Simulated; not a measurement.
# ZrIr: response to strain

Aim: deform ZrIr (equal xx and yy strain of -2 %) and compute stress, forces and field gradients with LAPW, PAW and all-electron datasets made for the crystal.

Method: DFT PBEsol, scalar-relativistic.

### 1 The system as given

Symmetry: Pm-3m, No. 221, cubic system. Conventional cell: a = 3.318 Å, b = 3.318 Å, c = 3.318 Å, α = 90.00°, β = 90.00°, γ = 90.00°. Zr (site symmetry m-3m) has 8 Ir at 2.87 Å as nearest neighbours. Ir (site symmetry m-3m) is surrounded by 8 Zr at 2.87 Å.

As a file:

```cif
data_structure
_symmetry_space_group_name_H-M 'P 1'
_symmetry_Int_Tables_number 1
_cell_length_a 3.3180
_cell_length_b 3.3180
_cell_length_c 3.3180
_cell_angle_alpha 90.000
_cell_angle_beta 90.000
_cell_angle_gamma 90.000
_cell_volume 36.53
loop_
_atom_site_label
_atom_site_type_symbol
_atom_site_fract_x
_atom_site_fract_y
_atom_site_fract_z
_atom_site_occupancy
Zr1 Zr 0.50000 0.50000 0.50000 1
Ir1 Ir 0.00000 0.00000 0.00000 1
```

Atoms are numbered in the order of the input: Zr1, Ir2.

### 2 After the deformation

Space group Pm-3m before, P4/mmm after.

### 3 LAPW, all electrons

File input.yaml:

```yaml
crystal:
  lattice:
    - [3.25164, 0.0, 0.0]
    - [0.0, 3.25164, 0.0]
    - [0.0, 0.0, 3.318]
  atoms:
    - { symbol: Zr, position: [0.5, 0.5, 0.5] }
    - { symbol: Ir, position: [0.0, 0.0, 0.0] }
kpoints:
  mp_grid: { grid: [10, 10, 10] }
  band_path:
    path:
      - [0.0, 0.0, 0.0]
      - [0.0, 0.5, 0.0]
      - [0.5, 0.5, 0.0]
      - [0.0, 0.0, 0.0]
      - [0.0, 0.0, 0.5]
      - [0.0, 0.5, 0.5]
      - [0.5, 0.5, 0.5]
      - [0.0, 0.0, 0.5]
      - [0.0, 0.5, 0.0]
    npoints: 5
scf:
  occupations: { method: fermi_dirac, width: 0.05 }
hamiltonian:
  xc: pbesol
  pseudopotentials: { kind: all_electron, lapw: { basis_error: 0.00025 } }
output:
  forces: true
  stress: true
  eigenvalues: true
```

Run with:

```
> dft run input.yaml --threads 1 --pin off --max-ram 3072MiB --backend cpu --events-out ev --progress --plain --runs-dir out
```

The log of the run, shortened:

```text
LAPW: plane waves up to 8.404 Å⁻¹, error target 2.5e-4 eV per atom; small_component_spin mean_spin; Zr in spheres of 1.364 Å, 30 of its electrons in bands, Dirac shells []; Ir in spheres of 1.471 Å, 41 of its electrons in bands, Dirac shells []
[...]
Pseudopotentials: kind: all_electron
Pseudopotential: Zr, LAPW, valence charge 30, Koelling and Harmon's equation, gaussian nucleus
Pseudopotential: Ir, LAPW, valence charge 41, Koelling and Harmon's equation, gaussian nucleus
Functional definition: PBEsol
[...]
Crystal: 2 atoms, lattice volume = 35.082 Å³
Basis set: ecut = 269.07598661245396 eV, 357 PW (Γ), exchange–correlation at level 2
Bands: 43, of which v1, the nominal top of the filled ones, is band 36 counted from 1 (35 counted from 0)
Symmetry: 16 space group operations
Space group: P4/mmm (ITA 123), of the structure as read, at distance tolerance 3.3e-5 Å
k-points: 126 of 1000
[...]
SCF iter   1: F=—  HF=-582763.506261 eV  |F-HF|=—  |Δ(HF+E_count)|=         —  Δρ=3.46e-2  dr2=8.05e-1  ethr=1.13e-3  ⟨swp⟩=2.1  Hψ=32918  notcnv=0
[...]
the basis was enlarged: its passes take 1.4 MiB over the memory plan, 1 of 1 planned eigensolver slots
[...]
SCF iter  11: F=-582763.188955 eV  HF=-582763.188955 eV  |F-HF|=6.05e-9  |Δ(HF+E_count)|=   4.61e-8  Δρ=3.58e-6  dr2=5.36e-9  ethr=2.44e-10  ⟨swp⟩=2.0  Hψ=16151  notcnv=0
[...]
NSCF: frozen V_eff on 41 k-points
SCF converged after 11 iterations
Free energy (F): -582763.188955 eV
[...]
E sigma→0 (E₀):  -582763.181626 eV
Entropy (-TS):   -0.014660 eV (-7.330 meV/atom)
Fermi energy:    23.529494 eV
[...]
--- Forces (eV/Å), atoms counted from 1 ---
  atom   1  Zr    -0.00000000     0.00000000     0.00000000
  atom   2  Ir    -0.00000000     0.00000000     0.00000000
[...]
--- Stress (GPa, compression-positive) ---
       -0.984567       0.000000       0.000000
        0.000000      -0.984567       0.000000
        0.000000       0.000000      -1.184451
  P = ⅓ Tr σ = -1.0512 GPa (-10.512 kbar)
--- Band table (eV; the first three rows and the last of 126) ---
[...]
```

It took 67 s on 1 thread of Intel Xeon Platinum 8375C at 2.90GHz (Ice Lake), shared host; peak memory 0.74 GiB.

Result: pressure -1.05 GPa; no gap.

### 4 PAW on the default files

File input.yaml:

```yaml
crystal:
  lattice:
    - [3.25164, 0.0, 0.0]
    - [0.0, 3.25164, 0.0]
    - [0.0, 0.0, 3.318]
  atoms:
    - { symbol: Zr, position: [0.5, 0.5, 0.5] }
    - { symbol: Ir, position: [0.0, 0.0, 0.0] }
kpoints:
  mp_grid: { grid: [10, 10, 10] }
scf:
  occupations: { method: fermi_dirac, width: 0.05 }
hamiltonian:
  xc: pbesol
  pseudopotentials: { kind: paw }
output:
  forces: true
  stress: true
  eigenvalues: true
  efg: { contact_densities: true }
```

Run with:

```
> dft run input.yaml --threads 1 --pin off --max-ram 3072MiB --backend cpu --events-out ev --progress --plain --runs-dir out
```

The log of the run, shortened:

```text
Zr, Ir: output.efg is read without spin–orbit coupling, which moves field gradients at and beside such atoms by some per cent and up to a factor of two; PAW files take it under magnetization.noncollinear and magnetization.spin_orbit
[...]
Pseudopotentials: kind: paw
Pseudopotential: Zr, paw, valence charge 12, recommended cutoff 420 eV (normal)
Pseudopotential: Ir, paw, valence charge 17, recommended cutoff 420 eV (normal)
Functional definition: PBEsol
[...]
Crystal: 2 atoms, lattice volume = 35.082 Å³
Basis set: ecut = 420 eV, 707 PW (Γ), exchange–correlation on 48×48×48 points (8 copies of the dense FFT grid, shifted against one another)
Bands: 19, of which v1, the nominal top of the filled ones, is band 15 counted from 1 (14 counted from 0)
Symmetry: 16 space group operations
Space group: P4/mmm (ITA 123), of the structure as read, at distance tolerance 3.3e-5 Å
k-points: 126 of 1000
[...]
  atom   1  Zr     0.00000000    -0.00000000     0.00000000
  atom   2  Ir    -0.00000000     0.00000000     0.00000000
[...]
--- Stress (GPa, compression-positive) ---
       -0.980030       0.000000       0.000000
        0.000000      -0.980030       0.000000
        0.000000       0.000000      -1.183780
  P = ⅓ Tr σ = -1.0479 GPa (-10.479 kbar)
--- PAW observables at the nuclei: V_zz in 10²¹ V/m², potentials from the cell's mean, atoms counted from 1 ---
  atom   1  Zr V_zz =    -0.328403   η = 0.0000   by run symmetry: allowed
            electrostatic potential = -5935.720027 V   contact ρ = 489725.537310 e/Å³
  atom   2  Ir V_zz =    +0.704675   η = 0.0000   by run symmetry: allowed
            electrostatic potential = -15790.418213 V   contact ρ = 11152246.636202 e/Å³
--- Band table (eV; the first three rows and the last of 126) ---
  k-point 0: bands = ["-72.4110", "-29.3238", "-29.2673", "-29.2673", "-29.2603", "-7.2208", "-7.1844", "-7.1844", "11.4710", "14.2103", "14.2334", "17.3127", "17.3127", "17.4650", "21.0668", "21.3351", "24.2964", "24.3136", "24.3136"]
[...]
```

Run time: 6 s. Hardware: 1 thread of Intel Xeon Platinum 8375C at 2.90GHz (Ice Lake), shared host; peak memory 0.48 GiB.

In short: pressure -1.05 GPa; no gap; Vzz Zr1 -0.33 (η = 0.00), Ir2 0.70 (η = 0.00) (10²¹ V/m²).

### 5 All-electron PAW on datasets made for the crystal

Edit input.yaml of step 4 so:

```diff
@@ -14,3 +14,3 @@
   xc: pbesol
-  pseudopotentials: { kind: paw }
+  pseudopotentials: { kind: all_electron, datasets: crystal }
 output:
```

Run with:

```
> dft run input.yaml --threads 1 --pin off --max-ram 3072MiB --backend cpu --events-out ev --progress --plain --runs-dir out
```

The log of the run, shortened:

```text
[...]
band count auto-derived: 21 (N_el = 29.0; filled up to band 15; 19 by the electrons, moments and atoms)
Zr, Ir: output.efg is read without spin–orbit coupling, which moves field gradients at and beside such atoms by some per cent and up to a factor of two; PAW files take it under magnetization.noncollinear and magnetization.spin_orbit
[...]
Pseudopotentials: kind: all_electron
Pseudopotential: Zr, paw, valence charge 12, recommended cutoff 260 eV (normal), Koelling and Harmon's equation, gaussian nucleus
Pseudopotential: Ir, paw, valence charge 17, recommended cutoff 260 eV (normal), Koelling and Harmon's equation, gaussian nucleus
Functional definition: PBEsol
[...]
Crystal: 2 atoms, lattice volume = 35.082 Å³
Basis set: ecut = 260 eV, 341 PW (Γ), exchange–correlation on 36×36×36 points (8 copies of the dense FFT grid, shifted against one another)
[...]
  atom   1  Zr     0.00000000    -0.00000000     0.00000000
  atom   2  Ir    -0.00000000    -0.00000000     0.00000000
[...]
--- Stress (GPa, compression-positive) ---
       -0.982864       0.000000       0.000000
        0.000000      -0.982864       0.000000
        0.000000       0.000000      -1.181977
  P = ⅓ Tr σ = -1.0492 GPa (-10.492 kbar)
--- PAW observables at the nuclei: V_zz in 10²¹ V/m², potentials from the cell's mean, atoms counted from 1 ---
  atom   1  Zr V_zz =    -0.329557   η = 0.0000   by run symmetry: allowed
            electrostatic potential = -5933.817894 V   contact ρ = 489787.940706 e/Å³
  atom   2  Ir V_zz =    +0.663528   η = 0.0000   by run symmetry: allowed
            electrostatic potential = -15787.471911 V   contact ρ = 11145882.372415 e/Å³
--- Band table (eV; the first three rows and the last of 126) ---
  k-point 0: bands = ["-68.7532", "-25.6570", "-25.6046", "-25.6046", "-25.5981", "-3.5548", "-3.5184", "-3.5184", "15.1382", "17.8762", "17.8996", "20.9778", "20.9778", "21.1301", "24.7327", "25.0008", "27.9628", "27.9799", "27.9799"]
[...]
```

It took 19 s on 1 thread of Intel Xeon Platinum 8375C at 2.90GHz (Ice Lake), shared host; peak memory 0.63 GiB.

This run gives: pressure -1.05 GPa; no gap; Vzz Zr1 -0.33 (η = 0.00), Ir2 0.66 (η = 0.00) (10²¹ V/m²).

### 6 Stress and forces compared

Stress (GPa, compression positive):

| method | xx | yy | zz | yz | xz | xy |
| --- | --- | --- | --- | --- | --- | --- |
| LAPW | -0.98 | -0.98 | -1.18 | 0.00 | 0.00 | 0.00 |
| PAW | -0.98 | -0.98 | -1.18 | 0.00 | 0.00 | 0.00 |
| crystal datasets | -0.98 | -0.98 | -1.18 | 0.00 | 0.00 | 0.00 |

```
          method  pressure (GPa)  Vzz Zr1 (10²¹ V/m²)  Vzz Ir2 (10²¹ V/m²)  SCF cycles, all passes
            LAPW           -1.05                    –                    –                      11
             PAW           -1.05                -0.33                 0.70                       6
crystal datasets           -1.05                -0.33                 0.66                       9
```

### 7 Results

```
                                 quantity                                              value
                                 pressure  LAPW -1.05, PAW -1.05, crystal datasets -1.05 GPa
largest shear or deviatoric stress (LAPW)                                           0.13 GPa
```

The largest part of the stress beyond the pressure is 0.13 GPa in size, in the zz component; the atoms are carried along and not relaxed. No run of the undeformed cell stands beside it, so the pressure holds what the given cell had before the change. PAW: stress within 0.01 GPa of LAPW. Crystal datasets: stress within 0.01 GPa of LAPW. Spin-orbit coupling is left out, though the cell holds Ir; in elements this heavy it can shift bands and gaps by tenths of an eV.
